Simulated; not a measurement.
# CuPt7: one candidate structure, part 2 of 3

Aim: relax CuPt7 from this start, structure reported for this formula (Fm-3m, No. 225), and see where it ends.

DFT PBE, scalar-relativistic, plane waves, PAW.

## (3) Coarse relaxation

File input.yaml:

```yaml
crystal:
  lattice:
    - [0.0, 3.89455, 3.89455]
    - [3.89455, 0.0, 3.89455]
    - [3.89455, 3.89455, 0.0]
  atoms:
    - { symbol: Cu, position: [0.0, 0.0, 0.0] }
    - { symbol: Pt, position: [0.5, 0.5, 0.5] }
    - { symbol: Pt, position: [0.5, 0.0, 0.0] }
    - { symbol: Pt, position: [0.5, 0.0, 0.5] }
    - { symbol: Pt, position: [0.0, 0.5, 0.5] }
    - { symbol: Pt, position: [0.0, 0.5, 0.0] }
    - { symbol: Pt, position: [0.5, 0.5, 0.0] }
    - { symbol: Pt, position: [0.0, 0.0, 0.5] }
basis:
  ecutwfc: 420
kpoints:
  mp_grid: { grid: [4, 4, 4] }
hamiltonian:
  xc: pbe
scf:
  occupations: { method: gaussian, width: 0.1 }
  lower_state_search: "off"
output:
  forces: true
  stress: true
  eigenvalues: true
relax:
  adjacent_minimum: "off"
  f_tol: 0.04
  max_steps: 70
  cell: { stress_tol: 0.4 }
```

Command:

```
$ dft run input.yaml --threads 1 --pin off --max-ram 2560MiB --backend cpu --events-out ev --progress --plain --runs-dir out
```

What it wrote:

```text
Warning: RAYON_NUM_THREADS=1 ignored (pool sized by the plan → 1); use --threads N
Engine: dft, aarch64-unknown-linux-gnu
Pseudopotentials: kind: paw
Pseudopotential: Cu, paw, valence charge 19, recommended cutoff 420 eV (normal), Cu.paw
Pseudopotential: Pt, paw, valence charge 18, recommended cutoff 420 eV (normal), Pt.paw
Functional definition: PBE
  parameter kappa = 0.804
  parameter beta = 0.06672455060314922
  exchange = pbe_x(kappa = kappa, mu = beta*pi^2/3)
  correlation = pbe_c(beta = beta)
Crystal: 8 atoms, lattice volume = 118.141 Å³
Basis set: ecut = 420 eV, 2277 PW (Γ), exchange–correlation on 80×80×80 points (8 copies of the dense FFT grid, shifted against one another)
Bands: 87, of which v1, the nominal top of the filled ones, is band 73 counted from 1 (72 counted from 0)
Symmetry: 48 space group operations
Space group: Fm-3m (ITA 225), of the structure as read, at distance tolerance 4.9e-5 Å
k-points: 8 of 64
Non-local potential: Cu, projectors of the file, l = 0: 3, l = 1: 2, l = 2: 3, l = 3: 1
Non-local potential: Pt, projectors of the file, l = 0: 3, l = 1: 2, l = 2: 2, l = 3: 1
PAW form: soft (Blöchl's): semilocal exchange-correlation on the pseudo side does not see the compensation charge
PAW one-centre angular grid: Cu, 590 points (default); XC on 64 Gauss nodes
PAW one-centre angular grid: Pt, 590 points (default); XC on 64 Gauss nodes
Initial density: superposition of atomic densities (neutral atoms: chi_scale 0, normalization atom), corrected by the library's trained network
Initial wavefunctions: pseudopotential atomic-orbital guess
Functional: x = pbe(κ = 0.804, μ = 0.2195149727645171), c = pbe(β = 0.06672455060314922)
SCF iter   1: F=—  HF=-94286.689462 eV  |F-HF|=—  |Δ(HF+E_count)|=         —  Δρ=7.93e-3  dr2=7.40e-2  ethr=1.77e-3  ⟨swp⟩=5.4  Hψ=2345  notcnv=0  defer=22
preconditioner: auto → Resta (q_TF=auto, 2.823 Å⁻¹)  ε∞=13.3  [insulator: Δε(μ)=0.102 eV  Ē_g=8.758 eV  σ=0.100 eV  W_gap=0.51  n_scr=58 (ndim 8)  ℏωp=30.7 eV  f_vac=0.000  D(μ)=8.27/eV (n_scr^D=88)  ε∞_Penn≈13.3]
SCF iter   2: F=—  HF=-94286.684285 eV  |F-HF|=—  |Δ(HF+E_count)|=   5.18e-3  Δρ=2.91e-3  dr2=1.28e-2  ethr=5.10e-5  ⟨swp⟩=2.2  Hψ=1116  notcnv=0  defer=23
SCF iter   3: F=—  HF=-94286.682677 eV  |F-HF|=—  |Δ(HF+E_count)|=   1.61e-3  Δρ=1.41e-3  dr2=2.88e-3  ethr=8.80e-6  ⟨swp⟩=2.0  Hψ=959  notcnv=0  defer=23
SCF iter   4: F=—  HF=-94286.682508 eV  |F-HF|=—  |Δ(HF+E_count)|=   1.69e-4  Δρ=3.94e-4  dr2=1.16e-4  ethr=1.99e-6  ⟨swp⟩=2.0  Hψ=746  notcnv=0  defer=23
SCF iter   5: F=—  HF=-94286.682539 eV  |F-HF|=—  |Δ(HF+E_count)|=   3.12e-5  Δρ=1.21e-4  dr2=2.51e-5  ethr=8.00e-8  ⟨swp⟩=2.0  Hψ=1209  notcnv=0  defer=23
SCF iter   6: F=—  HF=-94286.682527 eV  |F-HF|=—  |Δ(HF+E_count)|=   1.27e-5  Δρ=1.91e-5  dr2=5.21e-7  ethr=1.73e-8  ⟨swp⟩=2.0  Hψ=874  notcnv=0  defer=23
SCF iter   7: F=—  HF=-94286.682527 eV  |F-HF|=—  |Δ(HF+E_count)|=   2.75e-7  Δρ=1.79e-5  dr2=4.56e-7  ethr=6.90e-11  ⟨swp⟩=8.6  Hψ=2851  notcnv=0
SCF iter   8: F=-94286.682527 eV  HF=-94286.682527 eV  |F-HF|=2.01e-9  |Δ(HF+E_count)|=   4.75e-8  Δρ=2.76e-6  dr2=6.14e-9  ethr=6.90e-11  ⟨swp⟩=3.0  Hψ=2223  notcnv=0
SCF 1 converged in 8 iterations: F = -94286.682527 eV  dr2 = 6.14e-9
relax step   1: F+E_penalty+E_count = -94286.68252697 eV  Δ(F+E_penalty+E_count) = +0.000e0 eV  max|allowed force component| = 4.483e-28 eV/Å  Δτ_max = 0.0000 Å  P = +7.464 GPa  Ω = 118.141 Å³  (8 SCF iters, dr2 threshold 1.00e-7 eV, accepted)
Crystal: 8 atoms, lattice volume = 127.114 Å³
Basis set: ecut = 420 eV, 2445 PW (Γ), exchange–correlation on 80×80×80 points (8 copies of the dense FFT grid, shifted against one another)
Initial density: handed on by an earlier stage of this run
Initial wavefunctions: those handed on with the density
iter 1 solved again at ethr=9.90e-5 eV; its pass at ethr=3.10e-3 eV (dr2=1.44e-1 eV) is discarded
SCF iter   1: F=—  HF=-94286.612232 eV  |F-HF|=—  |Δ(HF+E_count)|=         —  Δρ=8.59e-3  dr2=1.47e-1  ethr=9.90e-5  ⟨swp⟩=2.0  Hψ=3107  notcnv=0
preconditioner: auto → Kerker (q_TF=auto, 2.789 Å⁻¹)  [metal: Δε(μ)=0.054 eV  Ē_g=8.077 eV  σ=0.100 eV  W_gap=0.30  n_scr=58 (ndim 8)  ℏωp=29.6 eV  f_vac=0.000  D(μ)=12.21/eV (n_scr^D=168)]
SCF iter   2: F=—  HF=-94286.596976 eV  |F-HF|=—  |Δ(HF+E_count)|=   1.53e-2  Δρ=4.92e-3  dr2=5.31e-2  ethr=9.90e-5  ⟨swp⟩=1.0  Hψ=696  notcnv=0
SCF iter   3: F=—  HF=-94286.589417 eV  |F-HF|=—  |Δ(HF+E_count)|=   7.56e-3  Δρ=1.12e-3  dr2=3.42e-3  ethr=3.66e-5  ⟨swp⟩=1.2  Hψ=708  notcnv=0
SCF iter   4: F=—  HF=-94286.589008 eV  |F-HF|=—  |Δ(HF+E_count)|=   4.09e-4  Δρ=4.46e-4  dr2=1.79e-4  ethr=2.36e-6  ⟨swp⟩=1.1  Hψ=699  notcnv=0
SCF iter   5: F=—  HF=-94286.588978 eV  |F-HF|=—  |Δ(HF+E_count)|=   3.07e-5  Δρ=2.48e-4  dr2=8.89e-5  ethr=1.24e-7  ⟨swp⟩=2.0  Hψ=1265  notcnv=0
SCF iter   6: F=—  HF=-94286.588966 eV  |F-HF|=—  |Δ(HF+E_count)|=   1.21e-5  Δρ=5.05e-5  dr2=2.35e-6  ethr=6.13e-8  ⟨swp⟩=2.0  Hψ=794  notcnv=0
SCF iter   7: F=-94286.588965 eV  HF=-94286.588965 eV  |F-HF|=3.30e-7  |Δ(HF+E_count)|=   1.32e-7  Δρ=1.35e-5  dr2=1.80e-7  ethr=5.52e-10  ⟨swp⟩=5.1  Hψ=2654  notcnv=0
SCF 2 converged in 7 iterations: F = -94286.588965 eV  dr2 = 1.80e-7
relax step   2: F+E_penalty+E_count = -94286.58896507 eV  Δ(F+E_penalty+E_count) = +9.356e-2 eV  max|allowed force component| = 5.693e-29 eV/Å  Δτ_max = 0.0000 Å  P = -9.211 GPa  Ω = 127.114 Å³  energy of the carried Pulay correction = -4.578e-3 eV  (7 SCF iters, dr2 threshold 8.00e-7 eV, rejected (line search))
Crystal: 8 atoms, lattice volume = 121.996 Å³
Basis set: ecut = 420 eV, 2421 PW (Γ), exchange–correlation on 80×80×80 points (8 copies of the dense FFT grid, shifted against one another)
iter 1 solved again at ethr=2.22e-5 eV; its pass at ethr=3.10e-3 eV (dr2=3.22e-2 eV) is discarded
SCF iter   1: F=—  HF=-94286.764899 eV  |F-HF|=—  |Δ(HF+E_count)|=         —  Δρ=4.34e-3  dr2=3.30e-2  ethr=2.22e-5  ⟨swp⟩=2.1  Hψ=3233  notcnv=0
preconditioner: auto → Resta (q_TF=auto, 2.808 Å⁻¹)  ε∞=13.8  [insulator: Δε(μ)=0.104 eV  Ē_g=8.449 eV  σ=0.100 eV  W_gap=0.52  n_scr=58 (ndim 8)  ℏωp=30.3 eV  f_vac=0.000  D(μ)=9.10/eV (n_scr^D=112)  ε∞_Penn≈13.8]
SCF iter   2: F=—  HF=-94286.759954 eV  |F-HF|=—  |Δ(HF+E_count)|=   4.95e-3  Δρ=2.42e-3  dr2=1.07e-2  ethr=2.22e-5  ⟨swp⟩=1.0  Hψ=696  notcnv=0
SCF iter   3: F=—  HF=-94286.757909 eV  |F-HF|=—  |Δ(HF+E_count)|=   2.04e-3  Δρ=3.59e-4  dr2=2.37e-4  ethr=7.39e-6  ⟨swp⟩=2.0  Hψ=785  notcnv=0
SCF iter   4: F=—  HF=-94286.757854 eV  |F-HF|=—  |Δ(HF+E_count)|=   5.46e-5  Δρ=9.91e-5  dr2=1.71e-5  ethr=1.64e-7  ⟨swp⟩=2.0  Hψ=1120  notcnv=0
SCF iter   5: F=—  HF=-94286.757856 eV  |F-HF|=—  |Δ(HF+E_count)|=   1.34e-6  Δρ=1.25e-4  dr2=1.17e-5  ethr=1.18e-8  ⟨swp⟩=2.0  Hψ=1248  notcnv=0
SCF iter   6: F=—  HF=-94286.757852 eV  |F-HF|=—  |Δ(HF+E_count)|=   3.98e-6  Δρ=1.11e-5  dr2=9.63e-8  ethr=8.07e-9  ⟨swp⟩=2.0  Hψ=1248  notcnv=0
SCF iter   7: F=—  HF=-94286.757852 eV  |F-HF|=—  |Δ(HF+E_count)|=   4.78e-8  Δρ=4.73e-6  dr2=2.47e-8  ethr=6.64e-11  ⟨swp⟩=2.0  Hψ=1011  notcnv=0
SCF iter   8: F=-94286.757852 eV  HF=-94286.757852 eV  |F-HF|=3.41e-9  |Δ(HF+E_count)|=  9.02e-10  Δρ=1.23e-6  dr2=1.95e-9  ethr=3.53e-12  ⟨swp⟩=3.0  Hψ=2312  notcnv=0
SCF 3 converged in 8 iterations: F = -94286.757852 eV  dr2 = 1.95e-9
relax step   3: F+E_penalty+E_count = -94286.75785175 eV  Δ(F+E_penalty+E_count) = -7.532e-2 eV  max|allowed force component| = 5.072e-29 eV/Å  Δτ_max = 0.0000 Å  P = -0.754 GPa  Ω = 121.996 Å³  energy of the carried Pulay correction = -2.008e-3 eV  (8 SCF iters, accepted)
Crystal: 8 atoms, lattice volume = 121.632 Å³
iter 1 solved again at ethr=8.95e-8 eV; its pass at ethr=3.10e-3 eV (dr2=1.30e-4 eV) is discarded
SCF iter   1: F=—  HF=-94286.758984 eV  |F-HF|=—  |Δ(HF+E_count)|=         —  Δρ=2.90e-4  dr2=1.53e-4  ethr=8.95e-8  ⟨swp⟩=3.0  Hψ=2700  notcnv=0
preconditioner: auto → Resta (q_TF=auto, 2.809 Å⁻¹)  ε∞=13.8  [insulator: Δε(μ)=0.108 eV  Ē_g=8.481 eV  σ=0.100 eV  W_gap=0.54  n_scr=58 (ndim 8)  ℏωp=30.3 eV  f_vac=0.000  D(μ)=9.26/eV (n_scr^D=112)  ε∞_Penn≈13.8]
SCF iter   2: F=—  HF=-94286.758962 eV  |F-HF|=—  |Δ(HF+E_count)|=   2.18e-5  Δρ=1.64e-4  dr2=5.08e-5  ethr=8.95e-8  ⟨swp⟩=1.0  Hψ=696  notcnv=0
SCF iter   3: F=—  HF=-94286.758954 eV  |F-HF|=—  |Δ(HF+E_count)|=   8.92e-6  Δρ=2.77e-5  dr2=1.86e-6  ethr=3.50e-8  ⟨swp⟩=2.4  Hψ=913  notcnv=0
iter 4 did not close the SCF: its close was put off for the readings that it lacked (scf_convergence_deferred on its scf_iter line)
SCF iter   4: F=-94286.758953 eV  HF=-94286.758953 eV  |F-HF|=1.31e-7  |Δ(HF+E_count)|=   2.47e-7  Δρ=1.53e-5  dr2=1.47e-7  ethr=1.28e-9  ⟨swp⟩=1.6  Hψ=808  notcnv=0
iter 5 did not close the SCF: its close was put off for the readings that it lacked (scf_convergence_deferred on its scf_iter line)
SCF iter   5: F=-94286.758953 eV  HF=-94286.758953 eV  |F-HF|=6.97e-8  |Δ(HF+E_count)|=   1.63e-8  Δρ=6.75e-6  dr2=4.95e-8  ethr=1.02e-10  ⟨swp⟩=2.0  Hψ=1261  notcnv=0
SCF iter   6: F=-94286.758953 eV  HF=-94286.758953 eV  |F-HF|=2.47e-9  |Δ(HF+E_count)|=   8.18e-9  Δρ=1.54e-6  dr2=2.75e-9  ethr=3.41e-11  ⟨swp⟩=1.9  Hψ=1633  notcnv=0
SCF 4 converged in 6 iterations: F = -94286.758953 eV  dr2 = 2.75e-9
relax step   4: F+E_penalty+E_count = -94286.75895327 eV  Δ(F+E_penalty+E_count) = -1.102e-3 eV  max|allowed force component| = 8.750e-29 eV/Å  Δτ_max = 0.0000 Å  P = -0.048 GPa  Ω = 121.632 Å³  energy of the carried Pulay correction = -1.821e-3 eV  (6 SCF iters, dr2 threshold 8.00e-7 eV, accepted)
Initial wavefunctions: pseudopotential atomic-orbital guess (no wavefunctions were taken with the density)
iter 1 solved again at ethr=2.96e-8 eV; its pass at ethr=3.10e-3 eV (dr2=4.30e-5 eV) is discarded
SCF iter   1: F=—  HF=-94286.760554 eV  |F-HF|=—  |Δ(HF+E_count)|=         —  Δρ=2.16e-4  dr2=2.31e-6  ethr=2.96e-8  ⟨swp⟩=3.2  Hψ=4090  notcnv=0
preconditioner: auto → Resta (q_TF=auto, 2.809 Å⁻¹)  ε∞=13.8  [insulator: Δε(μ)=0.107 eV  Ē_g=8.481 eV  σ=0.100 eV  W_gap=0.54  n_scr=58 (ndim 8)  ℏωp=30.3 eV  f_vac=0.000  D(μ)=9.28/eV (n_scr^D=112)  ε∞_Penn≈13.8]
SCF iter   2: F=—  HF=-94286.760644 eV  |F-HF|=—  |Δ(HF+E_count)|=   9.00e-5  Δρ=1.12e-4  dr2=9.15e-7  ethr=1.59e-9  ⟨swp⟩=2.2  Hψ=923  notcnv=0
SCF iter   3: F=—  HF=-94286.760677 eV  |F-HF|=—  |Δ(HF+E_count)|=   3.34e-5  Δρ=1.25e-5  dr2=4.21e-8  ethr=6.31e-10  ⟨swp⟩=2.2  Hψ=1274  notcnv=0
iter 4 did not close the SCF: its close was put off for the readings that it lacked (scf_convergence_deferred on its scf_iter line)
SCF iter   4: F=-94286.760678 eV  HF=-94286.760678 eV  |F-HF|=1.85e-9  |Δ(HF+E_count)|=   1.87e-7  Δρ=1.55e-6  dr2=2.14e-9  ethr=2.90e-11  ⟨swp⟩=2.0  Hψ=1261  notcnv=0
iter 5 did not close the SCF: its close was put off for the readings that it lacked (scf_convergence_deferred on its scf_iter line)
SCF iter   5: F=-94286.760678 eV  HF=-94286.760678 eV  |F-HF|=1.02e-9  |Δ(HF+E_count)|=   1.11e-9  Δρ=8.62e-7  dr2=1.60e-10  ethr=1.47e-12  ⟨swp⟩=2.0  Hψ=1260  notcnv=0
SCF iter   6: F=-94286.760678 eV  HF=-94286.760678 eV  |F-HF|=5.82e-11  |Δ(HF+E_count)|=   1.08e-9  Δρ=1.49e-7  dr2=1.28e-11  ethr=1.00e-12  ⟨swp⟩=1.9  Hψ=1548  notcnv=0
SCF 5 converged in 6 iterations: F = -94286.760678 eV  dr2 = 1.28e-11
relax step   5: F+E_penalty+E_count = -94286.76067751 eV  Δ(F+E_penalty+E_count) = -1.724e-3 eV  max|allowed force component| = 7.593e-29 eV/Å  Δτ_max = 0.0000 Å  P = -0.061 GPa  Ω = 121.632 Å³  stress off target by 6.06e-2 GPa  SCF on the basis re-selected at this cell (its energy is not comparable with the rows above)  (6 SCF iters)
basis re-selected at this cell: Δ(F+E_penalty+E_count) = -1.724e-3 eV, ΔP = -0.012 GPa vs the last step (what re-selecting the basis moved, of the pressure what is left beyond the Pulay correction that the steps carried, after the strain that the cell walked since its last selection, with what the two solves' SCF thresholds leave and, on support functions, any second-order correction that the steps lacked; it is no measure of the basis error at this ecutwfc). This SCF's stress stands 6.06e-2 GPa from its target on what of the cell is left free (relax.cell.stress_tol is 4.00e-1 GPa) and its largest allowed force component is 7.59e-29 eV/Å (relax.f_tol is 4.00e-2 eV/Å): within both
SCF converged after 6 iterations
Free energy (F): -94286.760678 eV
Harris-Foulkes:  -94286.760678 eV  (|F-HF|=5.82e-11)
Internal energy: -94286.714260 eV  (E = F + TS)
E sigma→0 (E₀):  -94286.737469 eV
Entropy (-TS):   -0.046418 eV (-5.802 meV/atom)
Fermi energy:    21.476759 eV
--- Per-component energies (eV) ---
  E_band       = -1357.433650
  E_kinetic    = 4758.085466
  E_local      = -14820.392295  (includes V_loc(G=0)·N_el)
  E_nonlocal   = 1792.438815
  E_hartree    = 5812.650165
  E_xc         = -1920.736904
  E_vxc        = -2233.747413  (∫ρ·V_xc dr)
  E_paw        = -67844.776555  (= ΣΔE_a)
  E_vpaw       = -2479.120546  (= ΣTr[D̂ρ^β])
  E_aug_tail   = 0.001733  (compensation charges beyond the density's cutoff)
  E_ewald      = -22063.984687
  E_smearing   = -0.046418  (= −TS)
  E_closure    = 0.000000  (closes the sum)
  Σ components = -94286.760678   (vs F -94286.760678, Δ=0.00e0)
--- Forces (eV/Å), atoms counted from 1 ---
  atom   1  Cu    -0.00000000     0.00000000    -0.00000000
  atom   2  Pt     0.00000000    -0.00000000     0.00000000
  atom   3  Pt     0.00000000    -0.00000000     0.00000000
  atom   4  Pt     0.00000000     0.00000000    -0.00000000
  atom   5  Pt     0.00000000    -0.00000000    -0.00000000
  atom   6  Pt     0.00000000     0.00000000    -0.00000000
  atom   7  Pt     0.00000000    -0.00000000     0.00000000
  atom   8  Pt     0.00000000     0.00000000     0.00000000
  max |Σ_I F_I| component: 2.00e-28 eV/Å
--- Stress (GPa, compression-positive) ---
       -0.060628       0.000000       0.000000
        0.000000      -0.060628      -0.000000
        0.000000       0.000000      -0.060628
  P = ⅓ Tr σ = -0.0606 GPa (-0.606 kbar)
--- Band table (eV; the first three rows and the last of 8) ---
  k-point 0: bands = ["-90.0111", "-76.9990", "-76.7681", "-76.7475", "-76.7475", "-76.7475", "-76.7370", "-76.7370", "-47.4005", "-47.4005", "-47.4005", "-31.3437", "-31.3437", "-31.3437", "-31.2739", "-31.1015", "-31.1015", "-31.1015", "-30.9916", "-30.9916", "-30.9916", "-30.9478", "-30.9478", "-30.9478", "-30.8836", "-30.8836", "-30.8123", "-30.8123", "-30.8123", "-30.7774", "-30.7774", "-30.7774", "11.8582", "14.6117", "14.6421", "14.6421", "14.6421", "15.0424", "15.1914", "15.1914", "15.7403", "15.7403", "15.7403", "17.8640", "17.8640", "17.8640", "17.9588", "17.9588", "17.9588", "18.5612", "18.5612", "18.7233", "18.7233", "18.7233", "20.1153", "20.1153", "21.0408", "21.0408", "21.0408", "21.1468", "21.1468", "21.2727", "21.2727", "21.2727", "21.3294", "21.6459", "21.6459", "21.7642", "21.7710", "21.7710", "21.7710", "21.8870", "21.8870", "21.8870", "22.2036", "22.2036", "22.2036", "23.4879", "23.4879", "23.4879", "27.0804", "27.0804", "27.0804", "27.4266", "30.1012", "30.1012", "30.2327"]
  k-point 1: bands = ["-90.0110", "-76.9988", "-76.7652", "-76.7506", "-76.7460", "-76.7460", "-76.7385", "-76.7385", "-47.4005", "-47.4005", "-47.4004", "-31.3235", "-31.3235", "-31.2973", "-31.2372", "-31.1207", "-31.0708", "-31.0708", "-31.0110", "-30.9894", "-30.9894", "-30.9610", "-30.9610", "-30.9392", "-30.9032", "-30.9032", "-30.8605", "-30.8200", "-30.8200", "-30.7920", "-30.7920", "-30.7862", "12.4466", "14.6440", "15.0405", "15.0554", "15.0554", "15.3939", "15.5453", "15.5453", "15.8931", "16.1016", "16.1016", "17.5613", "17.7775", "17.7775", "18.0914", "18.0914", "18.2345", "18.3962", "18.6941", "18.6941", "18.8674", "18.8674", "19.2925", "19.2925", "19.3040", "19.4477", "20.0473", "20.0473", "20.1888", "20.2087", "20.2087", "20.7939", "20.7939", "21.0248", "21.0248", "21.0970", "21.2293", "21.2293", "21.8047", "21.8257", "21.8257", "22.0224", "23.1218", "23.5157", "23.5157", "24.2691", "24.4017", "24.4017", "27.4366", "27.4366", "27.6944", "30.0372", "30.3598", "30.4358", "30.4358"]
  k-point 2: bands = ["-90.0110", "-76.9986", "-76.7582", "-76.7578", "-76.7422", "-76.7422", "-76.7422", "-76.7422", "-47.4005", "-47.4005", "-47.4004", "-31.3011", "-31.3011", "-31.2117", "-31.1956", "-31.1692", "-31.0320", "-31.0026", "-31.0026", "-31.0000", "-31.0000", "-30.9941", "-30.9941", "-30.9300", "-30.9300", "-30.9295", "-30.9218", "-30.8329", "-30.8329", "-30.8013", "-30.8013", "-30.7961", "13.6382", "14.1034", "15.4886", "15.4886", "15.5562", "15.9266", "16.4026", "16.4026", "16.6659", "16.6684", "16.6684", "16.7605", "17.3807", "17.3807", "17.6521", "17.7644", "18.1965", "18.2474", "18.2474", "18.2938", "18.2938", "18.3458", "18.3458", "19.0258", "19.0258", "19.4574", "19.5431", "19.5431", "19.5799", "19.6101", "19.7705", "19.7705", "20.2292", "20.2292", "20.3115", "20.3115", "21.1163", "21.1163", "21.8008", "21.8008", "21.8717", "21.9245", "23.7481", "24.4490", "24.4490", "24.6551", "24.6551", "24.6938", "28.6209", "28.6209", "28.9280", "28.9951", "29.1672", "29.1672", "34.2720"]
  k-point 7: bands = ["-90.0110", "-76.9985", "-76.7551", "-76.7551", "-76.7476", "-76.7473", "-76.7400", "-76.7400", "-47.4004", "-47.4004", "-47.4004", "-31.2660", "-31.2420", "-31.2420", "-31.1233", "-31.1233", "-31.0916", "-31.0859", "-31.0461", "-30.9907", "-30.9821", "-30.9821", "-30.9483", "-30.9319", "-30.9261", "-30.9261", "-30.9173", "-30.8491", "-30.8424", "-30.8424", "-30.8375", "-30.7893", "14.9754", "14.9877", "14.9877", "15.4972", "16.5055", "16.5055", "16.6799", "16.7455", "16.7773", "16.7875", "16.7875", "16.8323", "16.8976", "17.1978", "17.2371", "17.2371", "17.3315", "17.6216", "17.6216", "17.9577", "18.0845", "18.4848", "18.4848", "18.6067", "19.5243", "19.6331", "19.6331", "19.6499", "19.7455", "19.8241", "19.8241", "19.8757", "19.8757", "19.9209", "19.9509", "19.9906", "20.9090", "20.9090", "21.1333", "21.2875", "21.4404", "21.5629", "21.5629", "21.6184", "25.4328", "25.4328", "25.6683", "25.7524", "30.1012", "30.5261", "30.7975", "30.9025", "30.9025", "31.2721", "31.2721"]
--- Relaxed structure (4 steps of the walk, 3 accepted, 1 SCFs on fresh bases) ---
  F+E_penalty+E_count = -94286.76067751 eV   max|allowed force component| = 7.593e-29 eV/Å   (the final SCF, on the basis selected at the relaxed cell)
  cell:  # Å, volume = 121.6316 Å³
    - [-2.101840963569431e-34, 3.9325306255042047, 3.9325306255042047]
    - [3.9325306255042047, 4.1399897767276665e-34, 3.9325306255042047]
    - [3.9325306255042047, 3.9325306255042047, 8.916901057567282e-35]
  atoms:
    - { symbol: Cu, position: [5.734931152075806e-46, -6.305150238317196e-46, -6.578236097643661e-46] }
    - { symbol: Pt, position: [0.5, 0.5, 0.5] }
    - { symbol: Pt, position: [0.5, 0.0, 0.0] }
    - { symbol: Pt, position: [0.5, 0.0, 0.5] }
    - { symbol: Pt, position: [0.0, 0.5, 0.5] }
    - { symbol: Pt, position: [0.0, 0.5, 0.0] }
    - { symbol: Pt, position: [0.5, 0.5, 0.0] }
    - { symbol: Pt, position: [5.668678712739921e-36, 5.668678712739921e-36, 0.5] }
```

Run time: 26 s. Hardware: 1 thread of Arm Neoverse V2, shared host; peak memory 0.44 GiB.

Step by step:

| step | energy from step 1 (eV/cell) | largest force component (eV/Å) | pressure (GPa) | volume (Å³) |
| --- | --- | --- | --- | --- |
| 1 | 0.0000 | 0.0000 | 7.46 | 118.14 |
| 2 | 0.0936 | 0.0000 | -9.21 | 127.11 |
| 3 | -0.0753 | 0.0000 | -0.75 | 122.00 |
| 4 | -0.0764 | 0.0000 | -0.05 | 121.63 |
| 5 | -0.0782 | 0.0000 | -0.06 | 121.63 |

Step 1 is the start. Step 5 repeats the geometry before it on a plane-wave basis chosen anew for that cell, so its energy need not be comparable with the rows above. Step 2 was tried and not accepted.

Lengths and angles in the start's conventional setting:

|  | before | after | change |
| --- | --- | --- | --- |
| a (Å) | 7.789 | 7.865 | +1.0 % |
| b (Å) | 7.789 | 7.865 | +1.0 % |
| c (Å) | 7.789 | 7.865 | +1.0 % |
| volume (Å³/atom) | 14.77 | 15.20 | +3.0 % |
| shortest distance (Å) | 2.754 | 2.781 | +1.0 % |
| space group (0.01 Å) | Fm-3m | Fm-3m | same |

Forces and stress were held to the start's 48 operations: a distortion of lower symmetry was not tested.

(Part 2 of 3 ends here.)
